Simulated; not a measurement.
# WSi+ (quartet): one geometry, many settings

What do other methods and options give for WSi+ (quartet) at this geometry, and how long do they take?

Computed with an electronic-structure code, Gaussian basis. Level: the settings change from run to run.

17 further runs of the same task are left out: 3 for a known fault of the program, 7 that didn't finish, 7 set aside as unsound or not needed.

## 1. What is computed

The geometry is a PBE0/def2-TZVP stationary point (not a proven minimum) of the parent state, kept for this charge and spin. No spin-orbit coupling is included. Elements past krypton take def2 core potentials.

2 atoms, charge 1, spin multiplicity 4.

Atoms are counted from 1 here; the program's logs count them from 0.

Bond lengths: W1–Si2 2.328 Å.

As a file:

```
W     0.0000    0.0000    0.0000
Si    0.0000    0.0000    2.3280
```

## 2. BCCD(T)/def2-SVP

File in.yaml:

```yaml
crystal:
  periodic: [false, false, false]
  atoms:
    - {symbol: W, position_ang: [0.000000, 0.000000, 0.000000]}
    - {symbol: Si, position_ang: [0.000000, 0.000000, 2.328000]}
basis:
  gaussian: {orbitals: def2-SVP}
total_charge: 1
magnetization: {spin_polarized: false, initial_magnetization: 3}
hamiltonian: {xc: {name: PBE0}}
correlation: {method: bccd_t, electrons: outside_noble_gas}
accuracy: high
```

Started as:

```console
> dft run in.yaml --threads 1 --pin off --events-out ev --progress --plain --max-ram 2393MiB
```

What it wrote, cut to the lines that bear on the results:

```text
Functional definition: PBE0
  name "PBE0"
  cite "Adamo & Barone, J. Chem. Phys. 110, 6158 (1999) doi:10.1063/1.478522"
  cite "Perdew, Burke & Ernzerhof, Phys. Rev. Lett. 77, 3865 (1996) doi:10.1103/PhysRevLett.77.3865"
  parent pbe
[...]
919 factors; integrals over basis functions are off by at most 3.5e-9 eV
[...]
mean field -9684.04154105 eV, -355.8819625543 hartree, gradient 1.5e-8 eV, S^2 3.750000; 10 other end points of the search recorded, 0 dependent functions left out
[...]
unrestricted determinant -9656.16019873 eV, -354.8573421228 hartree, S^2 5.0639
9 core orbitals not correlated: weight in the atoms' cores, before any rotation towards them, 0.999 or more for the frozen orbitals, at most 0.001 for the correlated occupied ones
reference -9654.84611488 eV, -354.8090504320 hartree; 6, 3 occupied and 35, 38 virtual orbitals, 919 factors
second order -5.46659910 eV of doubles, -0.17453999 eV of singles
cycle   1  -5.26153428 eV  change    3.8e-1 eV  update   1.4e-1
[...]
cycle  53  -5.70927660 eV  change   4.8e-10 eV  update   1.0e-9
perturbative correction -0.35708220 eV, -0.0131225287 hartree
Total energy: -9660.91247367 eV, -355.0319850058 hartree
```

Run time: 77 s. Hardware: 1 thread of Intel Xeon at 2.50GHz, shared host.

From the report: correlation -6.0664 eV; largest double amplitude 0.10.

## 3. BCCD(T) on ROHF/def2-SVP

Edit in.yaml of step 2 so:

```diff
@@ -9,3 +9,3 @@
 magnetization: {spin_polarized: false, initial_magnetization: 3}
-hamiltonian: {xc: {name: PBE0}}
+hamiltonian: {pseudopotentials: {relativity: scalar}}
 correlation: {method: bccd_t, electrons: outside_noble_gas}
```

Same command.

What it wrote, cut to the lines that bear on the results:

```text
Functional definition: HF
  name "HF"
  cite "Fock, Z. Phys. 61, 126 (1930) doi:10.1007/BF01340294"
  parent pbe
[...]
919 factors; integrals over basis functions are off by at most 3.5e-9 eV
[...]
mean field -9670.05110740 eV, -355.3678236009 hartree, gradient 9.1e-9 eV, S^2 3.750000; 31 other end points of the search recorded, 0 dependent functions left out
[...]
determinant -9670.05110740 eV, -355.3678236009 hartree, with singles and doubles -9675.46721212 eV, -355.5668617780 hartree
determinant -9669.87996766 eV, -355.3615343313 hartree, with singles and doubles -9675.35483904 eV, -355.5627321435 hartree
determinant -9669.38870189 eV, -355.3434806475 hartree, with singles and doubles -9674.94665402 eV, -355.5477316207 hartree
determinant -9669.32600897 eV, -355.3411767252 hartree, with singles and doubles -9674.55672130 eV, -355.5334018577 hartree
[...]
determinant -9669.87996766 eV, -355.3615343313 hartree, with singles and doubles -9675.36415586 eV, -355.5630745304 hartree
determinant -9669.38870189 eV, -355.3434806475 hartree, with singles and doubles -9674.98184410 eV, -355.5490248323 hartree
determinant -9669.12227436 eV, -355.3336896162 hartree, with singles and doubles -9675.08968654 eV, -355.5529879690 hartree
unrestricted determinant -9671.26185335 eV, -355.4123176937 hartree, S^2 5.5228
9 core orbitals not correlated: weight in the atoms' cores, before any rotation towards them, 0.999 or more for the frozen orbitals, at most 0.001 for the correlated occupied ones
reference -9670.05110740 eV, -355.3678236009 hartree; 6, 3 occupied and 35, 38 virtual orbitals, 919 factors
second order -4.72417815 eV of doubles, -0.03525012 eV of singles
cycle   1  -5.35039090 eV  change    7.9e-2 eV  update   4.0e-2
[...]
cycle  54  -5.39685507 eV  change  -6.1e-10 eV  update   1.1e-9
perturbative correction -0.35249261 eV, -0.0129538646 hartree
Total energy: -9675.80045508 eV, -355.5791082312 hartree
Relativity: scalar
```

Wall time 2.4 min (1 thread of Intel Xeon at 2.50GHz, shared host).

From the report: correlation -5.7493 eV; largest double amplitude 0.10.

## 4. CCSD(T) on UHF/def2-SVP

File in.yaml:

```yaml
crystal:
  periodic: [false, false, false]
  atoms:
    - {symbol: W, position_ang: [0.000000, 0.000000, 0.000000]}
    - {symbol: Si, position_ang: [0.000000, 0.000000, 2.328000]}
basis:
  gaussian: {orbitals: def2-SVP, fitting: {mean_field: def2-universal-jkfit}}
total_charge: 1
magnetization: {spin_polarized: true, initial_magnetization: 3}
correlation: {method: ccsd_t, electrons: all, diis_vectors: 1}
accuracy: high
```

The command is unchanged.

What it wrote, cut to the lines that bear on the results:

```text
Functional definition: HF
  name "HF"
  cite "Fock, Z. Phys. 61, 126 (1930) doi:10.1007/BF01340294"
  parent pbe
[...]
355 factors; integrals over basis functions are off by at most 5.8e-3 eV
[...]
mean field -9656.42046425 eV, -354.8669067042 hartree, gradient 7.8e-8 eV, S^2 5.522504; 45 other end points of the search recorded, 0 dependent functions left out
determinant -9656.42046425 eV, -354.8669067042 hartree, with singles and doubles -9663.72749517 eV, -355.1354351379 hartree
determinant -9656.16010261 eV, -354.8573385906 hartree, with singles and doubles -9663.94403142 eV, -355.1433926980 hartree
determinant -9656.15190899 eV, -354.8570374807 hartree, with singles and doubles -9663.86848530 eV, -355.1406164294 hartree
determinant -9656.03975188 eV, -354.8529157828 hartree, with singles and doubles -9664.08639546 eV, -355.1486244803 hartree
[...]
determinant -9656.01203156 eV, -354.8518970796 hartree, with singles and doubles -9663.75165230 eV, -355.1363228960 hartree
determinant -9656.00743243 eV, -354.8517280649 hartree, with singles and doubles -9664.10612119 eV, -355.1493493874 hartree
determinant -9655.96847843 eV, -354.8502965317 hartree, with singles and doubles -9664.03026813 eV, -355.1465618387 hartree
determinant -9655.91886957 eV, -354.8484734399 hartree, with singles and doubles -9663.86053581 eV, -355.1403242912 hartree
determinant -9654.45548374 eV, -354.7946950027 hartree, with singles and doubles -9663.65830707 eV, -355.1328925220 hartree
[...]
reference -9656.03975188 eV, -354.8529157828 hartree; 15, 12 occupied and 35, 38 virtual orbitals, 355 factors
second order -7.14701988 eV of doubles, -0.00000000 eV of singles
cycle   1  -8.08338999 eV  change    7.7e-7 eV  update   7.0e-6
[...]
cycle  67  -8.08339466 eV  change  -9.5e-11 eV  update   2.8e-9
perturbative correction -0.39469531 eV, -0.0145047852 hartree
Total energy: -9664.51784185 eV, -355.1644798424 hartree
```

Run time: 4.8 min. Hardware: 1 thread of Intel Xeon at 2.50GHz, shared host; peak memory 0.25 GiB.

From the report: ⟨S²⟩ of the determinant 4.630 (pure quartet: 3.75); correlation -8.4781 eV; T1 0.060; largest double amplitude 0.08. The determinant is far from a pure spin state, so its energy mixes those of several spin states (harmless only where they are near-degenerate, as at dissociation).

## 5. All runs side by side

```
                                    level         correlated  functions  energy (eV)     time
      BCCD(T)/def2-SVP (on PBE0 orbitals)  outside noble gas         50   -9660.9125     77 s
BCCD(T) on ROHF/def2-SVP (relativity set)  outside noble gas         50   -9675.8005  2.4 min
                  CCSD(T) on UHF/def2-SVP                all         50   -9664.5178  4.8 min
```

## 6. Results

| quantity | value |
| --- | --- |
| runs | 3 |
| quickest | BCCD(T)/def2-SVP (on PBE0 orbitals), 77 s |
| slowest | CCSD(T) on UHF/def2-SVP, 4.8 min |

**Reading.** Total energies in different bases, with other cores or another treatment of relativity can't be set against each other. CCSD(T) on UHF/def2-SVP took 4 times as long as BCCD(T)/def2-SVP (on PBE0 orbitals); the jobs differ in more than the method.
